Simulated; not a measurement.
# NbCr2: a trial structure relaxed, part 2 of 3

Aim: relax NbCr2 from this start, structure listed in a database for this formula (P6_3/mmc, No. 194), and see where it ends.

DFT PBE, scalar-relativistic, plane waves, PAW.

## Step 3: Full relaxation

File input.yaml:

```yaml
crystal:
  lattice:
    - [4.8882327081, 0.0, 0.0]
    - [-2.444116354, 4.2333337048, 0.0]
    - [0.0, 0.0, 8.0454899]
  atoms:
    - { symbol: Nb, position: [0.66666667, 0.33333333, 0.94098777] }
    - { symbol: Nb, position: [0.33333333, 0.66666667, 0.05901223] }
    - { symbol: Nb, position: [0.33333333, 0.66666667, 0.44098777] }
    - { symbol: Nb, position: [0.66666667, 0.33333333, 0.55901223] }
    - { symbol: Cr, position: [0.0, 0.0, 0.0] }
    - { symbol: Cr, position: [0.0, 0.0, 0.5] }
    - { symbol: Cr, position: [0.16958298, 0.33916596, 0.75] }
    - { symbol: Cr, position: [0.66083404, 0.83041702, 0.75] }
    - { symbol: Cr, position: [0.16958298, 0.83041702, 0.75] }
    - { symbol: Cr, position: [0.83041702, 0.66083404, 0.25] }
    - { symbol: Cr, position: [0.33916596, 0.16958298, 0.25] }
    - { symbol: Cr, position: [0.83041702, 0.16958298, 0.25] }
basis:
  ecutwfc: 420
kpoints:
  mp_grid: { grid: [12, 12, 6] }
hamiltonian:
  xc: pbe
scf:
  occupations: { method: gaussian, width: 0.1 }
output:
  forces: true
  stress: true
  eigenvalues: true
relax:
  adjacent_minimum: "off"
  f_tol: 0.01
  max_steps: 80
  cell: { stress_tol: 0.05 }
```

Started as:

```sh
$ dft run input.yaml --threads 1 --pin off --max-ram 2560MiB --backend cpu --events-out ev --progress --plain --runs-dir out
```

Standard output:

```text
Warning: RAYON_NUM_THREADS=1 ignored (pool sized by the plan → 1); use --threads N
Engine: dft, x86_64-unknown-linux-gnu
Pseudopotentials: kind: paw
Pseudopotential: Nb, paw, valence charge 13, recommended cutoff 420 eV (normal), Nb.paw
Pseudopotential: Cr, paw, valence charge 14, recommended cutoff 420 eV (normal), Cr.paw
Functional definition: PBE
  parameter kappa = 0.804
  parameter beta = 0.06672455060314922
  exchange = pbe_x(kappa = kappa, mu = beta*pi^2/3)
  correlation = pbe_c(beta = beta)
Crystal: 12 atoms, lattice volume = 166.490 Å³
Basis set: ecut = 420 eV, 3261 PW (Γ), exchange–correlation on 72×72×108 points (8 copies of the dense FFT grid, shifted against one another)
Bands: 99, of which v1, the nominal top of the filled ones, is band 82 counted from 1 (81 counted from 0)
Symmetry: 24 space group operations
Space group: P63/mmc (ITA 194), of the structure as read, at distance tolerance 5.5e-5 Å
k-points: 76 of 864
Non-local potential: Nb, projectors of the file, l = 0: 3, l = 1: 2, l = 2: 2, l = 3: 1
Non-local potential: Cr, projectors of the file, l = 0: 3, l = 1: 2, l = 2: 3, l = 3: 1
PAW form: soft (Blöchl's): semilocal exchange-correlation on the pseudo side does not see the compensation charge
PAW one-centre angular grid: Nb, 590 points (default); XC on 64 Gauss nodes
PAW one-centre angular grid: Cr, 590 points (default); XC on 64 Gauss nodes
Initial density: superposition of atomic densities (neutral atoms: chi_scale 0, normalization atom), corrected by the library's trained network
Initial wavefunctions: pseudopotential atomic-orbital guess
Functional: x = pbe(κ = 0.804, μ = 0.2195149727645171), c = pbe(β = 0.06672455060314922)
SCF iter   1: F=—  HF=-45231.372518 eV  |F-HF|=—  |Δ(HF+E_count)|=         —  Δρ=6.03e-3  dr2=8.26e-2  ethr=1.77e-3  ⟨swp⟩=5.1  Hψ=25029  notcnv=0
preconditioner: auto → Kerker (q_TF=auto, 2.721 Å⁻¹)  [metal: Δε(μ)=0.004 eV  Ē_g=3.239 eV  σ=0.100 eV  W_gap=0.02  n_scr=54 (ndim 8)  ℏωp=23.7 eV  f_vac=0.000  D(μ)=11.94/eV (n_scr^D=134)]
SCF iter   2: F=—  HF=-45231.372073 eV  |F-HF|=—  |Δ(HF+E_count)|=   4.45e-4  Δρ=2.21e-3  dr2=1.04e-2  ethr=5.03e-5  ⟨swp⟩=1.4  Hψ=8798  notcnv=0
SCF iter   3: F=—  HF=-45231.371566 eV  |F-HF|=—  |Δ(HF+E_count)|=   5.06e-4  Δρ=7.06e-4  dr2=9.94e-4  ethr=6.34e-6  ⟨swp⟩=1.8  Hψ=7640  notcnv=0
SCF iter   4: F=—  HF=-45231.371466 eV  |F-HF|=—  |Δ(HF+E_count)|=   1.00e-4  Δρ=1.93e-4  dr2=7.13e-5  ethr=6.06e-7  ⟨swp⟩=2.0  Hψ=9017  notcnv=0
SCF iter   5: F=—  HF=-45231.371452 eV  |F-HF|=—  |Δ(HF+E_count)|=   1.42e-5  Δρ=6.64e-5  dr2=7.24e-6  ethr=4.35e-8  ⟨swp⟩=2.0  Hψ=9618  notcnv=0
SCF iter   6: F=—  HF=-45231.371451 eV  |F-HF|=—  |Δ(HF+E_count)|=   6.96e-7  Δρ=1.81e-5  dr2=6.66e-7  ethr=4.41e-9  ⟨swp⟩=2.0  Hψ=9421  notcnv=0
SCF iter   7: F=-45231.371451 eV  HF=-45231.371451 eV  |F-HF|=4.03e-8  |Δ(HF+E_count)|=   1.44e-8  Δρ=4.78e-6  dr2=4.47e-8  ethr=6.10e-11  ⟨swp⟩=8.1  Hψ=24640  notcnv=0
SCF 1 converged in 7 iterations: F = -45231.371451 eV  dr2 = 4.47e-8
relax step   1: F+E_penalty+E_count = -45231.37145128 eV  Δ(F+E_penalty+E_count) = +0.000e0 eV  max|allowed force component| = 4.670e-2 eV/Å  Δτ_max = 0.0000 Å  P = +1.906 GPa  Ω = 166.490 Å³  (7 SCF iters, dr2 threshold 1.00e-7 eV, accepted)
Crystal: 12 atoms, lattice volume = 168.471 Å³
Basis set: ecut = 420 eV, 3321 PW (Γ), exchange–correlation on 72×72×108 points (8 copies of the dense FFT grid, shifted against one another)
Initial density: handed on by an earlier stage of this run
Initial wavefunctions: those handed on with the density
iter 1 solved again at ethr=6.48e-6 eV; its pass at ethr=3.10e-3 eV (dr2=1.06e-2 eV) is discarded
SCF iter   1: F=—  HF=-45231.378165 eV  |F-HF|=—  |Δ(HF+E_count)|=         —  Δρ=2.25e-3  dr2=1.11e-2  ethr=6.48e-6  ⟨swp⟩=1.4  Hψ=33710  notcnv=0
preconditioner: auto → Kerker (q_TF=auto, 2.716 Å⁻¹)  [metal: Δε(μ)=0.003 eV  Ē_g=3.192 eV  σ=0.100 eV  W_gap=0.02  n_scr=54 (ndim 8)  ℏωp=23.6 eV  f_vac=0.000  D(μ)=12.24/eV (n_scr^D=134)]
SCF iter   2: F=—  HF=-45231.377308 eV  |F-HF|=—  |Δ(HF+E_count)|=   8.56e-4  Δρ=7.48e-4  dr2=8.41e-4  ethr=6.48e-6  ⟨swp⟩=1.9  Hψ=8310  notcnv=0
SCF iter   3: F=—  HF=-45231.377247 eV  |F-HF|=—  |Δ(HF+E_count)|=   6.11e-5  Δρ=2.90e-4  dr2=9.30e-5  ethr=5.13e-7  ⟨swp⟩=1.9  Hψ=8632  notcnv=0
SCF iter   4: F=—  HF=-45231.377259 eV  |F-HF|=—  |Δ(HF+E_count)|=   1.19e-5  Δρ=8.12e-5  dr2=1.51e-5  ethr=5.67e-8  ⟨swp⟩=2.0  Hψ=9815  notcnv=0
iter 5 did not close the SCF: its close was put off for the readings that it lacked (scf_convergence_deferred on its scf_iter line)
SCF iter   5: F=-45231.377257 eV  HF=-45231.377258 eV  |F-HF|=3.46e-7  |Δ(HF+E_count)|=   1.22e-6  Δρ=1.82e-5  dr2=5.63e-7  ethr=9.21e-9  ⟨swp⟩=2.0  Hψ=9524  notcnv=0
SCF iter   6: F=-45231.377258 eV  HF=-45231.377258 eV  |F-HF|=1.32e-7  |Δ(HF+E_count)|=   7.48e-9  Δρ=8.04e-6  dr2=1.38e-7  ethr=3.43e-10  ⟨swp⟩=2.9  Hψ=23761  notcnv=0
SCF 2 converged in 6 iterations: F = -45231.377258 eV  dr2 = 1.38e-7
relax step   2: F+E_penalty+E_count = -45231.37725770 eV  Δ(F+E_penalty+E_count) = -5.806e-3 eV  max|allowed force component| = 4.070e-2 eV/Å  Δτ_max = 0.0071 Å  P = -0.818 GPa  Ω = 168.471 Å³  energy of the carried Pulay correction = -8.110e-4 eV  (6 SCF iters, dr2 threshold 1.20e-6 eV, accepted)
Crystal: 12 atoms, lattice volume = 167.883 Å³
Basis set: ecut = 420 eV, 3297 PW (Γ), exchange–correlation on 72×72×108 points (8 copies of the dense FFT grid, shifted against one another)
iter 1 solved again at ethr=7.05e-7 eV; its pass at ethr=3.10e-3 eV (dr2=1.16e-3 eV) is discarded
SCF iter   1: F=—  HF=-45231.379515 eV  |F-HF|=—  |Δ(HF+E_count)|=         —  Δρ=7.73e-4  dr2=1.25e-3  ethr=7.05e-7  ⟨swp⟩=2.1  Hψ=33160  notcnv=0
preconditioner: auto → Kerker (q_TF=auto, 2.718 Å⁻¹)  [metal: Δε(μ)=0.009 eV  Ē_g=3.211 eV  σ=0.100 eV  W_gap=0.05  n_scr=54 (ndim 8)  ℏωp=23.6 eV  f_vac=0.000  D(μ)=12.21/eV (n_scr^D=134)]
SCF iter   2: F=—  HF=-45231.379420 eV  |F-HF|=—  |Δ(HF+E_count)|=   9.45e-5  Δρ=3.00e-4  dr2=1.34e-4  ethr=7.05e-7  ⟨swp⟩=1.7  Hψ=7936  notcnv=0
SCF iter   3: F=—  HF=-45231.379354 eV  |F-HF|=—  |Δ(HF+E_count)|=   6.66e-5  Δρ=1.06e-4  dr2=1.50e-5  ethr=8.16e-8  ⟨swp⟩=1.6  Hψ=7678  notcnv=0
SCF iter   4: F=—  HF=-45231.379353 eV  |F-HF|=—  |Δ(HF+E_count)|=   4.74e-7  Δρ=3.16e-5  dr2=2.19e-6  ethr=9.12e-9  ⟨swp⟩=2.0  Hψ=9892  notcnv=0
iter 5 did not close the SCF: its close was put off for the readings that it lacked (scf_convergence_deferred on its scf_iter line)
SCF iter   5: F=-45231.379353 eV  HF=-45231.379353 eV  |F-HF|=7.12e-8  |Δ(HF+E_count)|=   2.18e-7  Δρ=7.91e-6  dr2=1.06e-7  ethr=1.33e-9  ⟨swp⟩=2.0  Hψ=9704  notcnv=0
SCF iter   6: F=-45231.379353 eV  HF=-45231.379353 eV  |F-HF|=2.32e-8  |Δ(HF+E_count)|=  2.04e-10  Δρ=3.47e-6  dr2=2.53e-8  ethr=6.45e-11  ⟨swp⟩=1.8  Hψ=17532  notcnv=0
SCF 3 converged in 6 iterations: F = -45231.379353 eV  dr2 = 2.53e-8
relax step   3: F+E_penalty+E_count = -45231.37935302 eV  Δ(F+E_penalty+E_count) = -2.095e-3 eV  max|allowed force component| = 1.312e-2 eV/Å  Δτ_max = 0.0039 Å  P = -0.026 GPa  Ω = 167.883 Å³  energy of the carried Pulay correction = -5.711e-4 eV  (6 SCF iters, dr2 threshold 1.20e-6 eV, accepted)
[... 11 lines left out ...]
relax step   4: F+E_penalty+E_count = -45231.37938782 eV  Δ(F+E_penalty+E_count) = -3.480e-5 eV  max|allowed force component| = 9.191e-3 eV/Å  Δτ_max = 0.0008 Å  P = +0.014 GPa  Ω = 167.852 Å³  energy of the carried Pulay correction = -5.587e-4 eV  (6 SCF iters, dr2 threshold 1.08e-8 eV, accepted)
Initial wavefunctions: pseudopotential atomic-orbital guess (no wavefunctions were taken with the density)
iter 1 solved again at ethr=7.42e-7 eV; its pass at ethr=3.10e-3 eV (dr2=1.22e-3 eV) is discarded
SCF iter   1: F=—  HF=-45231.379964 eV  |F-HF|=—  |Δ(HF+E_count)|=         —  Δρ=1.47e-4  dr2=7.75e-7  ethr=7.42e-7  ⟨swp⟩=3.0  Hψ=42348  notcnv=0
eigensolver tolerance schedule: the retry pair's looser diagonalisation over-reported the residual by 1570.35 of it (diagonalisation noise at 0.60 of the residual, at the tolerance the schedule requests for it); recorded, not acted on — ethr = c·dr2/N_el stays at c = 1.0e-1
preconditioner: auto → Kerker (q_TF=auto, 2.718 Å⁻¹)  [metal: Δε(μ)=0.003 eV  Ē_g=3.210 eV  σ=0.100 eV  W_gap=0.02  n_scr=54 (ndim 8)  ℏωp=23.6 eV  f_vac=0.000  D(μ)=12.21/eV (n_scr^D=134)]
SCF iter   2: F=—  HF=-45231.379940 eV  |F-HF|=—  |Δ(HF+E_count)|=   2.39e-5  Δρ=7.47e-5  dr2=2.04e-7  ethr=4.72e-10  ⟨swp⟩=2.0  Hψ=10408  notcnv=0
SCF iter   3: F=—  HF=-45231.379956 eV  |F-HF|=—  |Δ(HF+E_count)|=   1.61e-5  Δρ=2.10e-6  dr2=6.10e-9  ethr=1.25e-10  ⟨swp⟩=1.0  Hψ=7524  notcnv=0
SCF iter   4: F=—  HF=-45231.379956 eV  |F-HF|=—  |Δ(HF+E_count)|=   1.04e-9  Δρ=4.45e-7  dr2=2.62e-10  ethr=3.72e-12  ⟨swp⟩=2.0  Hψ=9530  notcnv=0
iter 5 did not close the SCF: its close was put off for the readings that it lacked (scf_convergence_deferred on its scf_iter line)
SCF iter   5: F=-45231.379956 eV  HF=-45231.379956 eV  |F-HF|=7.28e-12  |Δ(HF+E_count)|=  7.28e-12  Δρ=1.50e-7  dr2=3.10e-11  ethr=1.00e-12  ⟨swp⟩=1.0  Hψ=7524  notcnv=0
iter 6 did not close the SCF: its close was put off for the readings that it lacked (scf_convergence_deferred on its scf_iter line)
SCF iter   6: F=-45231.379956 eV  HF=-45231.379956 eV  |F-HF|=0.00e0  |Δ(HF+E_count)|=  7.28e-12  Δρ=2.87e-8  dr2=1.42e-12  ethr=1.00e-12  ⟨swp⟩=1.0  Hψ=7524  notcnv=0
iter 7 did not close the SCF: its close was put off for the readings that it lacked (scf_convergence_deferred on its scf_iter line)
SCF iter   7: F=-45231.379956 eV  HF=-45231.379956 eV  |F-HF|=1.46e-11  |Δ(HF+E_count)|=    0.00e0  Δρ=1.35e-8  dr2=3.15e-13  ethr=1.00e-12  ⟨swp⟩=1.0  Hψ=7524  notcnv=0
iter 8 did not close the SCF: its close was put off for the readings that it lacked (scf_convergence_deferred on its scf_iter line)
SCF iter   8: F=-45231.379956 eV  HF=-45231.379956 eV  |F-HF|=0.00e0  |Δ(HF+E_count)|=    0.00e0  Δρ=3.99e-9  dr2=2.75e-14  ethr=1.00e-12  ⟨swp⟩=1.0  Hψ=7524  notcnv=0
SCF iter   9: F=-45231.379956 eV  HF=-45231.379956 eV  |F-HF|=7.28e-12  |Δ(HF+E_count)|=  7.28e-12  Δρ=1.41e-9  dr2=2.53e-15  ethr=1.00e-12  ⟨swp⟩=1.0  Hψ=15352  notcnv=0
SCF 5 converged in 9 iterations: F = -45231.379956 eV  dr2 = 2.53e-15
relax step   5: F+E_penalty+E_count = -45231.37995579 eV  Δ(F+E_penalty+E_count) = -5.680e-4 eV  max|allowed force component| = 9.216e-3 eV/Å  Δτ_max = 0.0000 Å  P = +0.016 GPa  Ω = 167.852 Å³  stress off target by 3.03e-2 GPa  SCF on the basis re-selected at this cell (its energy is not comparable with the rows above)  (9 SCF iters)
basis re-selected at this cell: Δ(F+E_penalty+E_count) = -5.680e-4 eV, ΔP = +0.002 GPa vs the last step (what re-selecting the basis moved, of the pressure what is left beyond the Pulay correction that the steps carried, after the strain that the cell walked since its last selection, with what the two solves' SCF thresholds leave and, on support functions, any second-order correction that the steps lacked; it is no measure of the basis error at this ecutwfc). This SCF's stress stands 3.03e-2 GPa from its target on what of the cell is left free (relax.cell.stress_tol is 5.00e-2 GPa) and its largest allowed force component is 9.22e-3 eV/Å (relax.f_tol is 1.00e-2 eV/Å): within both
SCF converged after 9 iterations
Free energy (F): -45231.379956 eV
Harris-Foulkes:  -45231.379956 eV  (|F-HF|=7.28e-12)
Internal energy: -45231.318901 eV  (E = F + TS)
E sigma→0 (E₀):  -45231.349428 eV
Entropy (-TS):   -0.061055 eV (-5.088 meV/atom)
Fermi energy:    18.337544 eV
--- Per-component energies (eV) ---
  E_band       = -1522.081645
  E_kinetic    = 4316.909505
  E_local      = -13433.277004  (includes V_loc(G=0)·N_el)
  E_nonlocal   = 1099.696174
  E_hartree    = 5557.843112
  E_xc         = -1822.721502
  E_vxc        = -2281.315996  (∫ρ·V_xc dr)
  E_paw        = -21848.685495  (= ΣΔE_a)
  E_vpaw       = -2339.783633  (= ΣTr[D̂ρ^β])
  E_aug_tail   = 0.003079  (compensation charges beyond the density's cutoff)
  E_ewald      = -19101.086770
  E_smearing   = -0.061055  (= −TS)
  E_closure    = 0.000000  (closes the sum)
  Σ components = -45231.379956   (vs F -45231.379956, Δ=0.00e0)
--- Forces (eV/Å), atoms counted from 1 ---
  atom   1  Nb     0.00000000    -0.00000000     0.00250027
  atom   2  Nb    -0.00000000     0.00000000    -0.00250027
  atom   3  Nb    -0.00000000    -0.00000000     0.00250027
  atom   4  Nb    -0.00000000     0.00000000    -0.00250027
  atom   5  Cr     0.00000000    -0.00000000     0.00000000
  atom   6  Cr     0.00000000     0.00000000     0.00000000
  atom   7  Cr     0.00000000     0.00921612     0.00000000
  atom   8  Cr    -0.00798139    -0.00460806    -0.00000000
  atom   9  Cr     0.00798139    -0.00460806     0.00000000
  atom  10  Cr    -0.00000000    -0.00921612    -0.00000000
  atom  11  Cr     0.00798139     0.00460806     0.00000000
  atom  12  Cr    -0.00798139     0.00460806    -0.00000000
  max |Σ_I F_I| component: 2.52e-17 eV/Å
--- Stress (GPa, compression-positive) ---
        0.009391      -0.000000      -0.000000
       -0.000000       0.009391      -0.000000
       -0.000000      -0.000000       0.030321
  P = ⅓ Tr σ = 0.0164 GPa (0.164 kbar)
--- Band table (eV; the first three rows and the last of 76) ---
  k-point 0: bands = ["-53.2989", "-53.2710", "-53.1251", "-53.1251", "-53.1251", "-53.1251", "-53.1124", "-53.0840", "-36.4739", "-36.4527", "-36.3800", "-36.3572", "-25.1824", "-25.0821", "-24.8536", "-24.7739", "-24.7739", "-24.7530", "-24.7530", "-24.6627", "-24.6627", "-24.5852", "-24.4694", "-24.4694", "-24.4689", "-24.4689", "-24.3648", "-24.3099", "-24.3098", "-24.2796", "-24.2796", "-24.1992", "-24.1934", "-24.1934", "-24.1773", "-24.1773", "-12.6719", "-12.6719", "-12.6531", "-12.6531", "-12.6235", "-12.6202", "-12.3807", "-12.3727", "-12.3130", "-12.3130", "-12.2903", "-12.2903", "11.2285", "13.4609", "13.7194", "14.2970", "14.6570", "14.8381", "14.8381", "14.8844", "14.9355", "14.9355", "15.4656", "15.5511", "15.9970", "15.9970", "16.1847", "16.1847", "16.3760", "16.3760", "16.4328", "16.6035", "16.6035", "16.6500", "16.6500", "16.8972", "16.8972", "17.5135", "17.5135", "17.6416", "17.6416", "17.9079", "18.1934", "18.4633", "18.4633", "18.5291", "18.6106", "18.6106", "18.6915", "18.8974", "18.8974", "18.9871", "18.9871", "19.2173", "19.2173", "19.2560", "19.3616", "19.5454", "19.6633", "19.6633", "20.1288", "20.1288", "20.4771"]
  k-point 1: bands = ["-53.2972", "-53.2731", "-53.1251", "-53.1251", "-53.1251", "-53.1251", "-53.1102", "-53.0857", "-36.4728", "-36.4546", "-36.3781", "-36.3585", "-25.1778", "-25.0930", "-24.8352", "-24.7732", "-24.7732", "-24.7556", "-24.7556", "-24.6543", "-24.6543", "-24.6097", "-24.5156", "-24.5156", "-24.4228", "-24.4228", "-24.3451", "-24.3099", "-24.3098", "-24.2874", "-24.2874", "-24.2066", "-24.1914", "-24.1914", "-24.1779", "-24.1779", "-12.6707", "-12.6707", "-12.6544", "-12.6544", "-12.6226", "-12.6197", "-12.3810", "-12.3740", "-12.3114", "-12.3114", "-12.2918", "-12.2918", "11.3120", "13.0085", "14.0503", "14.2945", "14.5689", "14.8558", "14.8558", "14.9419", "14.9419", "15.1140", "15.1916", "15.7966", "16.0125", "16.0125", "16.1545", "16.1545", "16.4074", "16.4074", "16.4914", "16.5180", "16.5180", "16.6742", "16.6742", "16.8196", "16.8196", "17.5653", "17.5653", "17.6739", "17.6739", "17.7651", "18.2166", "18.5101", "18.5101", "18.5617", "18.5980", "18.6172", "18.6172", "18.8857", "18.8857", "18.9865", "18.9865", "19.2087", "19.2087", "19.2629", "19.3544", "19.6693", "19.6693", "19.8122", "20.0721", "20.0721", "20.4852"]
  k-point 2: bands = ["-53.2926", "-53.2788", "-53.1251", "-53.1251", "-53.1251", "-53.1251", "-53.1044", "-53.0904", "-36.4695", "-36.4591", "-36.3732", "-36.3620", "-25.1644", "-25.1174", "-24.7889", "-24.7708", "-24.7708", "-24.7612", "-24.7612", "-24.6648", "-24.6318", "-24.6318", "-24.5598", "-24.5598", "-24.3790", "-24.3790", "-24.3099", "-24.3098", "-24.3088", "-24.3088", "-24.3039", "-24.2281", "-24.1871", "-24.1871", "-24.1798", "-24.1798", "-12.6674", "-12.6674", "-12.6580", "-12.6580", "-12.6204", "-12.6188", "-12.3811", "-12.3770", "-12.3071", "-12.3071", "-12.2958", "-12.2958", "11.5568", "12.4460", "14.2055", "14.2761", "14.6499", "14.8982", "14.8982", "14.9502", "14.9502", "14.9529", "15.4657", "15.9076", "16.0432", "16.0432", "16.1009", "16.1009", "16.4447", "16.4447", "16.4752", "16.4752", "16.6422", "16.6422", "16.6543", "16.6543", "16.6928", "17.4304", "17.6665", "17.6665", "17.7271", "17.7271", "18.2368", "18.3841", "18.6075", "18.6075", "18.6336", "18.6336", "18.8713", "18.8713", "18.8738", "18.9533", "18.9533", "19.2287", "19.2287", "19.2819", "19.3348", "19.5805", "19.5805", "20.0395", "20.0911", "20.0911", "20.4437"]
  k-point 75: bands = ["-53.2122", "-53.2122", "-53.2113", "-53.2113", "-53.1252", "-53.1252", "-53.0854", "-53.0854", "-36.4281", "-36.4281", "-36.4050", "-36.4050", "-24.8503", "-24.8503", "-24.8014", "-24.8014", "-24.6634", "-24.6634", "-24.6376", "-24.6376", "-24.6330", "-24.6330", "-24.5937", "-24.5937", "-24.4431", "-24.4431", "-24.4265", "-24.4265", "-24.3960", "-24.3960", "-24.3294", "-24.3294", "-24.2654", "-24.2654", "-24.2024", "-24.2024", "-12.7174", "-12.7174", "-12.6693", "-12.6693", "-12.5653", "-12.5653", "-12.4113", "-12.4113", "-12.3120", "-12.3120", "-12.2521", "-12.2521", "13.9686", "13.9686", "14.4027", "14.4027", "14.4339", "14.4339", "14.7523", "14.7523", "15.4856", "15.4856", "15.7621", "15.7621", "15.9696", "15.9696", "16.3672", "16.3672", "16.4294", "16.4294", "16.5199", "16.5199", "16.6446", "16.6446", "16.7209", "16.7209", "16.8571", "16.8571", "17.0824", "17.0824", "17.2033", "17.2033", "17.6884", "17.6884", "17.8001", "17.8001", "18.3613", "18.3613", "18.4442", "18.4442", "18.9799", "18.9799", "19.2500", "19.2500", "19.5449", "19.5449", "19.8676", "19.8676", "19.9459", "19.9459", "20.2376", "20.2376", "20.3977"]
--- Relaxed structure (4 steps of the walk, 4 accepted, 1 SCFs on fresh bases) ---
  F+E_penalty+E_count = -45231.37995579 eV   max|allowed force component| = 9.216e-3 eV/Å   (the final SCF, on the basis selected at the relaxed cell)
  cell:  # Å, volume = 167.8522 Å³
    - [4.901196695627609, -2.894396349898217e-11, 4.984260895226743e-19]
    - [-2.450598347788738, 4.244560847372329, -2.4921304475878698e-19]
    - [8.203541665514319e-19, 1.2205421640758104e-33, 8.068487172272025]
  atoms:
    - { symbol: Nb, position: [0.6666666666666667, 0.3333333333333333, 0.9404884424594777] }
    - { symbol: Nb, position: [0.3333333333333332, 0.6666666666666665, 0.05951155754052237] }
    - { symbol: Nb, position: [0.3333333333333332, 0.6666666666666665, 0.4404884424594776] }
    - { symbol: Nb, position: [0.6666666666666667, 0.3333333333333333, 0.5595115575405224] }
    - { symbol: Cr, position: [-2.4533680020327803e-21, -2.134256057776696e-21, 5.614958328420682e-21] }
    - { symbol: Cr, position: [-2.4533680020327833e-21, -2.1342560577766973e-21, 0.5000000000000001] }
    - { symbol: Cr, position: [0.16962561779633892, 0.3392512355926779, 0.75] }
    - { symbol: Cr, position: [0.6607487644073221, 0.830374382203661, 0.75] }
    - { symbol: Cr, position: [0.16962561779633878, 0.8303743822036609, 0.75] }
    - { symbol: Cr, position: [0.8303743822036609, 0.660748764407322, 0.25000000000000006] }
    - { symbol: Cr, position: [0.3392512355926779, 0.16962561779633895, 0.25000000000000006] }
    - { symbol: Cr, position: [0.830374382203661, 0.16962561779633897, 0.25000000000000006] }
```

Run time: 2.3 min. Hardware: 1 thread of AMD EPYC 9R45 (Zen 5), shared host; peak memory 1.1 GiB.

Step by step:

```
step  energy from step 1 (eV/cell)  largest force component (eV/Å)  pressure (GPa)  volume (Å³)
   1                        0.0000                          0.0467            1.91       166.49
   2                       -0.0058                          0.0407           -0.82       168.47
   3                       -0.0079                          0.0131           -0.03       167.88
   4                       -0.0079                          0.0092            0.01       167.85
   5                       -0.0085                          0.0092            0.02       167.85
```

Step 1 is the start. Step 5 repeats the geometry before it on a plane-wave basis chosen anew for that cell, so its energy need not be comparable with the rows above.

|  | before | after | change |
| --- | --- | --- | --- |
| a (Å) | 4.888 | 4.901 | +0.3 % |
| b (Å) | 4.888 | 4.901 | +0.3 % |
| c (Å) | 8.045 | 8.068 | +0.3 % |
| volume (Å³/atom) | 13.87 | 13.99 | +0.8 % |
| shortest distance (Å) | 2.401 | 2.407 | +0.2 % |
| space group (0.01 Å) | P6_3/mmc | P6_3/mmc | same |

Forces and stress were held to the start's 24 operations: a distortion of lower symmetry was not tested.

(Continued in part 3 of 3.)
